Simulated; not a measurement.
# C₂H₄AgNS: single points with varied inputs

Aim: run C₂H₄AgNS under a spread of inputs, and see what each costs and gives.

Program: an electronic-structure code, Gaussian basis. Level of theory: the settings change from run to run. These are calculated values, not measurements.

### 1 The relaxed structure

An earlier PBE0-D4 in a triple-zeta def2 set relaxation fixed the geometry. Ag takes a core potential in def2 sets; no spin-orbit term is included.

9 atoms, charge 0, spin multiplicity 1.

Atoms are counted from 1 here; the program's logs count them from 0.

Bond lengths: C1–C2 1.444 Å, C1–H6 1.091 Å, C1–H7 1.091 Å, C1–H8 1.091 Å, C2–N3 1.145 Å, N3–Ag4 2.095 Å, Ag4–S5 2.297 Å, S5–H9 1.344 Å. Angles: C2–C1–H6 109.8°, C2–C1–H7 109.7°, C2–C1–H8 109.8°, H6–C1–H7 109.2°, H6–C1–H8 109.2°, H7–C1–H8 109.2°, C1–C2–N3 179.9°, C2–N3–Ag4 179.7°, N3–Ag4–S5 178.5°, Ag4–S5–H9 95.0°.

Geometry (Å):

```xyz
9
C2H4AgNS
C    -0.00860   -2.41658    0.03462
C     0.08021   -0.97576    0.00899
N     0.15175    0.16675   -0.01137
Ag    0.27071    2.25820   -0.04800
S     0.46013    4.54646   -0.09231
H    -0.58070   -2.73599    0.90705
H     0.99305   -2.84605    0.08650
H    -0.50455   -2.77255   -0.86969
H    -0.86201    4.77552   -0.01580
```

### 2 r2SCANh/x2c-TZVPPall

Options: D3(BJ) dispersion.

File in.yaml:

```yaml
crystal:
  periodic: [false, false, false]
  atoms:
    - {symbol: C, position_ang: [-0.008605, -2.416584, 0.034619]}
    - {symbol: C, position_ang: [0.080212, -0.975763, 0.008994]}
    - {symbol: N, position_ang: [0.151752, 0.166745, -0.011370]}
    - {symbol: Ag, position_ang: [0.270714, 2.258203, -0.047999]}
    - {symbol: S, position_ang: [0.460130, 4.546460, -0.092308]}
    - {symbol: H, position_ang: [-0.580699, -2.735987, 0.907047]}
    - {symbol: H, position_ang: [0.993046, -2.846048, 0.086498]}
    - {symbol: H, position_ang: [-0.504552, -2.772553, -0.869689]}
    - {symbol: H, position_ang: [-0.862009, 4.775517, -0.015802]}
basis:
  gaussian: {orbitals: x2c-TZVPPall}
hamiltonian: {xc: {name: r2SCANh}, dispersion: d3bj}
```

Run with:

```
$ dft run in.yaml --threads 4 --pin off --events-out ev --progress --plain --max-ram 10444MiB
```

The log of the run:

```text
Warning: the engine holds no damping parameters fitted to this dispersion correction and functional, so the run takes those fitted to r2scanh beside the three-body term, which d3bj leaves out (hamiltonian.dispersion, under Limitations)
Functional definition: r2SCANh
  name "r2SCANh"
  cite "Bursch, Neugebauer, Ehlert & Grimme, J. Chem. Phys. 156, 134105 (2022) doi:10.1063/5.0086040"
  cite "Furness, Kaplan, Ning, Perdew & Sun, J. Phys. Chem. Lett. 11, 8208 (2020) doi:10.1021/acs.jpclett.0c02405"
  cite "Furness, Kaplan, Ning, Perdew & Sun, J. Phys. Chem. Lett. 11, 9248 (2020) doi:10.1021/acs.jpclett.0c03077"
  parent r2scan
  parameter a = 0.1
  parameter k0 = 0.174
  parameter k1 = 0.065
  parameter a1 = 4.9479
  exchange = (1 - a)*r2scan_x(k0 = k0, k1 = k1, a1 = a1) + a*exact_x
  correlation = r2scan_c
1667 factors; their error is unknown
mean field evaluation 1: about -159130.1998 eV, gradient 6.0e1 eV
mean field evaluation 2: about -159122.6477 eV, gradient 9.5e1 eV
mean field evaluation 4: about -159137.2878 eV, gradient 5.9e0 eV
mean field evaluation 8: about -159137.3616 eV, gradient 2.4e-1 eV
mean field evaluation 16: about -159137.5102 eV, gradient 8.0e-4 eV
mean field -159137.51019681 eV, -5848.1956324541 hartree, gradient 1.7e-5 eV, S^2 0.000000; 0 other end points of the search recorded, 0 dependent functions left out
reference -159137.51021118 eV, -5848.1956329824 hartree; 43, 43 occupied and 227, 227 virtual orbitals, 1667 factors
Total energy: -159137.56713955 eV, -5848.1977250613 hartree
Relativity: scalar
```

Run time: 7 s. Hardware: 4 threads of Arm Neoverse V2, shared host; peak memory 0.69 GiB.

### 3 revPBE/x2c-TZVPPall

This run has charge +1, multiplicity 2, a grid of angular degree 23, D3(BJ) dispersion.

in.yaml: that of step 2 with these lines changed.

```diff
@@ -13,3 +13,5 @@
 basis:
-  gaussian: {orbitals: x2c-TZVPPall}
-hamiltonian: {xc: {name: r2SCANh}, dispersion: d3bj}
+  gaussian: {orbitals: x2c-TZVPPall, final_grid: {core_spheres: 8, valence_spheres: 7, degree: 23}}
+total_charge: 1
+magnetization: {spin_polarized: true, initial_magnetization: 1}
+hamiltonian: {xc: {name: revPBE}, dispersion: d3bj}
```

The command is unchanged.

The log of the run:

```text
Functional definition: revPBE
  name "revPBE"
  cite "Zhang & Yang, Phys. Rev. Lett. 80, 890 (1998) doi:10.1103/PhysRevLett.80.890"
  cite "Perdew, Burke & Ernzerhof, Phys. Rev. Lett. 77, 3865 (1996) doi:10.1103/PhysRevLett.77.3865"
  parameter kappa = 1.245
  parameter beta = 0.06672455060314922
  exchange = pbe_x(kappa = kappa, mu = beta*pi^2/3)
  correlation = pbe_c(beta = beta)
1595 factors; their error is unknown
mean field evaluation 1: about -159108.2270 eV, gradient 7.1e1 eV
mean field evaluation 2: about -158962.7986 eV, gradient 2.2e2 eV
mean field evaluation 4: about -159124.7174 eV, gradient 2.1e1 eV
mean field evaluation 8: about -159125.9654 eV, gradient 3.4e-1 eV
mean field evaluation 16: about -159125.9116 eV, gradient 4.6e-4 eV
mean field evaluation 32: about -159124.8272 eV, gradient 8.5e0 eV
mean field -159125.91159801 eV, -5847.7693918099 hartree, gradient 2.1e-5 eV, S^2 0.754095; 4 other end points of the search recorded, 0 dependent functions left out
reference -159125.91166242 eV, -5847.7693941770 hartree; 43, 42 occupied and 227, 228 virtual orbitals, 1595 factors
Total energy: -159126.36196797 eV, -5847.7859426007 hartree
Relativity: scalar
```

Wall time 7.5 s (4 threads of Arm Neoverse V2, shared host); peak memory 0.46 GiB.

⟨S²⟩ 0.754.

### 4 PBE-QIDH/def2-mTZVPP

Options: atoms shaken by 0.08 Å, a grid of angular degree 23, high accuracy, the search for lower states set to light.

File in.yaml:

```yaml
crystal:
  periodic: [false, false, false]
  atoms:
    - {symbol: C, position_ang: [0.041210, -2.413619, 0.054790]}
    - {symbol: C, position_ang: [0.102724, -0.994947, 0.052033]}
    - {symbol: N, position_ang: [0.080399, 0.147671, -0.039628]}
    - {symbol: Ag, position_ang: [0.228783, 2.242580, -0.092221]}
    - {symbol: S, position_ang: [0.535123, 4.594049, -0.345585]}
    - {symbol: H, position_ang: [-0.656425, -2.603521, 1.077612]}
    - {symbol: H, position_ang: [0.986934, -2.873478, 0.190934]}
    - {symbol: H, position_ang: [-0.648419, -2.816631, -0.949756]}
    - {symbol: H, position_ang: [-0.842870, 4.858919, -0.013413]}
basis:
  gaussian: {orbitals: def2-mTZVPP, final_grid: {core_spheres: 8, valence_spheres: 7, degree: 23}}
hamiltonian: {xc: {name: PBE-QIDH}}
accuracy: high
scf: {lower_state_search: light}
```

Same command.

The log of the run (excerpt; [...] marks lines left out):

```text
Functional definition: PBE-QIDH
  name "PBE-QIDH"
  cite "Brémond, Sancho-García, Pérez-Jiménez & Adamo, J. Chem. Phys. 141, 031101 (2014) doi:10.1063/1.4890314"
  cite "Perdew, Burke & Ernzerhof, Phys. Rev. Lett. 77, 3865 (1996) doi:10.1103/PhysRevLett.77.3865"
[...]
2924 factors; integrals over basis functions are off by at most 5.2e-8 eV
[...]
mean field -18438.87402326 eV, -677.6161220372 hartree, gradient 3.1e-8 eV, S^2 0.000000; 0 other end points of the search recorded, 0 dependent functions left out
8 core orbitals not correlated: weight in the atoms' cores, before any rotation towards them, 1.000 or more for the frozen orbitals, at most 0.000 for the correlated occupied ones
reference -18438.87402471 eV, -677.6161220903 hartree; 21, 21 occupied and 113, 113 virtual orbitals, 2924 factors
second order -25.98837864 eV of doubles, -0.00000000 eV of singles
Total energy: -18447.53681759 eV, -677.9344738568 hartree
```

It took 3.8 s on 4 threads of Arm Neoverse V2, shared host; peak memory 0.61 GiB.

### 5 wB97/STO-3G

Options: atoms shaken by 0.03 Å, the search for lower states set to full.

File in.yaml:

```yaml
crystal:
  periodic: [false, false, false]
  atoms:
    - {symbol: C, position_ang: [-0.001149, -2.418986, 0.024328]}
    - {symbol: C, position_ang: [0.067384, -1.011467, -0.024609]}
    - {symbol: N, position_ang: [0.198647, 0.175803, 0.029153]}
    - {symbol: Ag, position_ang: [0.266326, 2.276683, -0.017319]}
    - {symbol: S, position_ang: [0.394107, 4.551382, -0.094316]}
    - {symbol: H, position_ang: [-0.575710, -2.744054, 0.914854]}
    - {symbol: H, position_ang: [0.999836, -2.850087, 0.095244]}
    - {symbol: H, position_ang: [-0.502317, -2.782771, -0.833563]}
    - {symbol: H, position_ang: [-0.854657, 4.763549, -0.004511]}
basis:
  gaussian: {orbitals: STO-3G}
hamiltonian: {xc: {name: wB97}}
scf: {lower_state_search: full}
```

Launched as before.

The log of the run (excerpt; [...] marks lines left out):

```text
Functional definition: wB97
  name "wB97"
  cite "Chai & Head-Gordon, J. Chem. Phys. 128, 084106 (2008) doi:10.1063/1.2834918"
  cite "Becke, J. Chem. Phys. 107, 8554 (1997) doi:10.1063/1.475007"
[...]
  # The coefficients of nought are those of the uniform gas.
[...]
      + integral(e_c_pw_opposite_spin*poly(b97_u_opposite, 1, cos1, cos2, cos3, cos4))
700 factors; integrals over basis functions are off by at most 1.2e-3 eV
223 factors; integrals over basis functions are off by at most 1.7e-5 eV
[...]
mean field -154404.76853616 eV, -5674.2705843929 hartree, gradient 9.0e-5 eV, S^2 0.000000; 4 other end points of the search recorded, 0 dependent functions left out
reference -154404.76852832 eV, -5674.2705841048 hartree; 43, 43 occupied and 12, 12 virtual orbitals, 700 factors
Total energy: -154404.76852832 eV, -5674.2705841048 hartree
```

Run time: 3.8 s. Hardware: 4 threads of Arm Neoverse V2, shared host.

### 6 r2SCAN/x2c-TZVPPall

This run has D3(BJ) dispersion, high accuracy.

File in.yaml:

```yaml
crystal:
  periodic: [false, false, false]
  atoms:
    - {symbol: C, position_ang: [-0.008605, -2.416584, 0.034619]}
    - {symbol: C, position_ang: [0.080212, -0.975763, 0.008994]}
    - {symbol: N, position_ang: [0.151752, 0.166745, -0.011370]}
    - {symbol: Ag, position_ang: [0.270714, 2.258203, -0.047999]}
    - {symbol: S, position_ang: [0.460130, 4.546460, -0.092308]}
    - {symbol: H, position_ang: [-0.580699, -2.735987, 0.907047]}
    - {symbol: H, position_ang: [0.993046, -2.846048, 0.086498]}
    - {symbol: H, position_ang: [-0.504552, -2.772553, -0.869689]}
    - {symbol: H, position_ang: [-0.862009, 4.775517, -0.015802]}
basis:
  gaussian: {orbitals: x2c-TZVPPall}
hamiltonian: {xc: {name: r2SCAN}, dispersion: d3bj}
accuracy: high
```

Same command.

The log of the run (excerpt; [...] marks lines left out):

```text
Warning: the engine holds no damping parameters fitted to this dispersion correction and functional, so the run takes those fitted to r2scan beside the three-body term, which d3bj leaves out (hamiltonian.dispersion, under Limitations)
Functional definition: r2SCAN
  name "r2SCAN"
  cite "Furness, Kaplan, Ning, Perdew & Sun, J. Phys. Chem. Lett. 11, 8208 (2020) doi:10.1021/acs.jpclett.0c02405"
  cite "Furness, Kaplan, Ning, Perdew & Sun, J. Phys. Chem. Lett. 11, 9248 (2020) doi:10.1021/acs.jpclett.0c03077"
  parent r2scan
[...]
4406 factors; integrals over basis functions are off by at most 2.7e-7 eV
[...]
mean field -159138.15391377 eV, -5848.2192886163 hartree, gradient 4.5e-8 eV, S^2 0.000000; 0 other end points of the search recorded, 0 dependent functions left out
reference -159138.15391489 eV, -5848.2192886574 hartree; 43, 43 occupied and 227, 227 virtual orbitals, 4406 factors
Total energy: -159138.20663824 eV, -5848.2212262046 hartree
Relativity: scalar
```

Wall time 21 s (4 threads of Arm Neoverse V2, shared host); peak memory 1.7 GiB.

### 7 B3LYP5/def2-SVP

Options: atoms shaken by 0.03 Å.

File in.yaml:

```yaml
crystal:
  periodic: [false, false, false]
  atoms:
    - {symbol: C, position_ang: [0.013636, -2.426313, 0.036899]}
    - {symbol: C, position_ang: [0.125136, -0.950542, 0.010993]}
    - {symbol: N, position_ang: [0.196901, 0.158019, 0.041610]}
    - {symbol: Ag, position_ang: [0.288516, 2.272696, -0.009695]}
    - {symbol: S, position_ang: [0.444386, 4.520107, -0.105902]}
    - {symbol: H, position_ang: [-0.571757, -2.774200, 0.894109]}
    - {symbol: H, position_ang: [0.967403, -2.808737, 0.118157]}
    - {symbol: H, position_ang: [-0.487569, -2.763549, -0.850783]}
    - {symbol: H, position_ang: [-0.832621, 4.806933, 0.026279]}
basis:
  gaussian: {orbitals: def2-SVP}
hamiltonian: {xc: {name: B3LYP5}}
output: {forces: true}
```

The command is unchanged.

The log of the run (excerpt; [...] marks lines left out):

```text
Functional definition: B3LYP5
  name "B3LYP5"
  cite "Stephens, Devlin, Chabalowski & Frisch, J. Phys. Chem. 98, 11623 (1994) doi:10.1021/j100096a001"
  cite "Becke, Phys. Rev. A 38, 3098 (1988) doi:10.1103/PhysRevA.38.3098"
  cite "Lee, Yang & Parr, Phys. Rev. B 37, 785 (1988) doi:10.1103/PhysRevB.37.785"
  cite "Vosko, Wilk & Nusair, Can. J. Phys. 58, 1200 (1980) doi:10.1139/p80-159"
[...]
1129 factors; integrals over basis functions are off by at most 1.2e-3 eV
[...]
mean field -18454.00779689 eV, -678.1722779598 hartree, gradient 2.2e-5 eV, S^2 0.000000; 0 other end points of the search recorded, 0 dependent functions left out
[...]
reference -18454.00808285 eV, -678.1722884687 hartree; 29, 29 occupied and 82, 82 virtual orbitals, 1129 factors
Total energy: -18454.00808285 eV, -678.1722884687 hartree
Atom 0 at     0.013636    -2.426313     0.036899 Å, force    -1.910149     2.029504     0.361723 eV/Å
Atom 1 at     0.125136    -0.950542     0.010993 Å, force    -0.743506    -6.945757     0.193886 eV/Å
Atom 2 at     0.196901     0.158019     0.041610 Å, force     0.465564     6.170041     0.021308 eV/Å
Atom 3 at     0.288516     2.272696    -0.009695 Å, force    -0.123075    -0.743729     0.045609 eV/Å
Atom 4 at     0.444386     4.520107    -0.105902 Å, force     1.218667     0.724364    -0.155564 eV/Å
Atom 5 at    -0.571757    -2.774200     0.894109 Å, force    -0.122817     0.193168     0.249313 eV/Å
Atom 6 at     0.967403    -2.808737     0.118157 Å, force     2.562989    -1.251346     0.030423 eV/Å
Atom 7 at    -0.487569    -2.763549    -0.850783 Å, force    -0.248227    -0.347090    -0.863212 eV/Å
Atom 8 at    -0.832621     4.806933     0.026279 Å, force    -1.099446     0.170845     0.116513 eV/Å
Dipole moment:    -0.274040    -2.125560     0.057641 e Å
```

Wall time 1.6 s (4 threads of Arm Neoverse V2, shared host).

Largest force 6.988 eV/Å, dipole 10.30 D.

### 8 B2GP-PLYP/def2-TZVPD

Set apart from the defaults: atoms shaken by 0.03 Å, a grid of angular degree 23.

File in.yaml:

```yaml
crystal:
  periodic: [false, false, false]
  atoms:
    - {symbol: C, position_ang: [-0.026760, -2.430892, 0.052111]}
    - {symbol: C, position_ang: [0.075823, -0.950095, -0.046856]}
    - {symbol: N, position_ang: [0.179292, 0.170214, 0.003213]}
    - {symbol: Ag, position_ang: [0.295991, 2.239434, -0.097238]}
    - {symbol: S, position_ang: [0.459891, 4.582677, -0.101853]}
    - {symbol: H, position_ang: [-0.572032, -2.704090, 0.897955]}
    - {symbol: H, position_ang: [0.981321, -2.878096, 0.115241]}
    - {symbol: H, position_ang: [-0.523502, -2.800498, -0.857659]}
    - {symbol: H, position_ang: [-0.842939, 4.767620, -0.036621]}
basis:
  gaussian: {orbitals: def2-TZVPD, final_grid: {core_spheres: 8, valence_spheres: 7, degree: 23}}
hamiltonian: {xc: {name: B2GP-PLYP}}
output: {forces: true}
```

The command is unchanged.

The log of the run (excerpt; [...] marks lines left out):

```text
Functional definition: B2GP-PLYP
  name "B2GP-PLYP"
  cite "Karton, Tarnopolsky, Lamère, Schatz & Martin, J. Phys. Chem. A 112, 12868 (2008) doi:10.1021/jp801805p"
  cite "Becke, Phys. Rev. A 38, 3098 (1988) doi:10.1103/PhysRevA.38.3098"
  cite "Lee, Yang & Parr, Phys. Rev. B 37, 785 (1988) doi:10.1103/PhysRevB.37.785"
[...]
1668 factors; integrals over basis functions are off by at most 1.1e-3 eV
[...]
mean field -18440.40311284 eV, -677.6723150426 hartree, gradient 4.7e-6 eV, S^2 0.000000; 0 other end points of the search recorded, 0 dependent functions left out
8 core orbitals not correlated: weight in the atoms' cores, before any rotation towards them, 1.000 or more for the frozen orbitals, at most 0.000 for the correlated occupied ones
reference -18440.40327162 eV, -677.6723208777 hartree; 21, 21 occupied and 204, 204 virtual orbitals, 1668 factors
second order -36.83413963 eV of doubles, -0.00000000 eV of singles
[...]
Total energy: -18453.66356189 eV, -678.1596275569 hartree
Atom 0 at    -0.026760    -2.430892     0.052111 Å, force     1.200064     0.958226    -2.063634 eV/Å
Atom 1 at     0.075823    -0.950095    -0.046856 Å, force    -0.177775    -4.218160     0.551722 eV/Å
Atom 2 at     0.179292     0.170214     0.003213 Å, force     0.202106     2.973549    -0.220789 eV/Å
Atom 3 at     0.295991     2.239434    -0.097238 Å, force     0.062652     0.586032     0.095653 eV/Å
Atom 4 at     0.459891     4.582677    -0.101853 Å, force     0.579097    -0.531477    -0.063571 eV/Å
Atom 5 at    -0.572032    -2.704090     0.897955 Å, force    -0.951362    -0.305790     1.348929 eV/Å
Atom 6 at     0.981321    -2.878096     0.115241 Å, force    -0.478477     0.363669    -0.088895 eV/Å
Atom 7 at    -0.523502    -2.800498    -0.857659 Å, force     0.189283     0.048094     0.411014 eV/Å
Atom 8 at    -0.842939     4.767620    -0.036621 Å, force    -0.625586     0.125857     0.029570 eV/Å
Dipole moment:    -0.265991    -2.405903     0.039246 e Å
```

Run time: 12 s. Hardware: 4 threads of Arm Neoverse V2, shared host; peak memory 0.81 GiB.

Largest force 4.258 eV/Å, dipole 11.63 D.

### 9 All runs side by side

```csv
level,charge,multiplicity,geometry,functions,energy (eV),time
r2SCANh/x2c-TZVPPall,0,1,relaxed,270,-159137.567,7 s
revPBE/x2c-TZVPPall,1,2,relaxed,270,-159126.362,7.5 s
PBE-QIDH/def2-mTZVPP,0,1,shaken,142,-18447.537,3.8 s
wB97/STO-3G,0,1,shaken,55,-154404.769,3.8 s
r2SCAN/x2c-TZVPPall,0,1,relaxed,270,-159138.207,21 s
B3LYP5/def2-SVP,0,1,shaken,111,-18454.008,1.6 s
B2GP-PLYP/def2-TZVPD,0,1,shaken,233,-18453.664,12 s
```

### 10 Summary of results

| quantity | value |
| --- | --- |
| runs | 7 |
| quickest | B3LYP5/def2-SVP, 1.6 s |
| slowest | r2SCAN/x2c-TZVPPall, 21 s |
| spread of total energies, same state and geometry | 0.6 eV |

In words: Run time spans a factor of 12, from B3LYP5/def2-SVP to r2SCAN/x2c-TZVPPall. The jobs differ in tasks and options as well as level. 
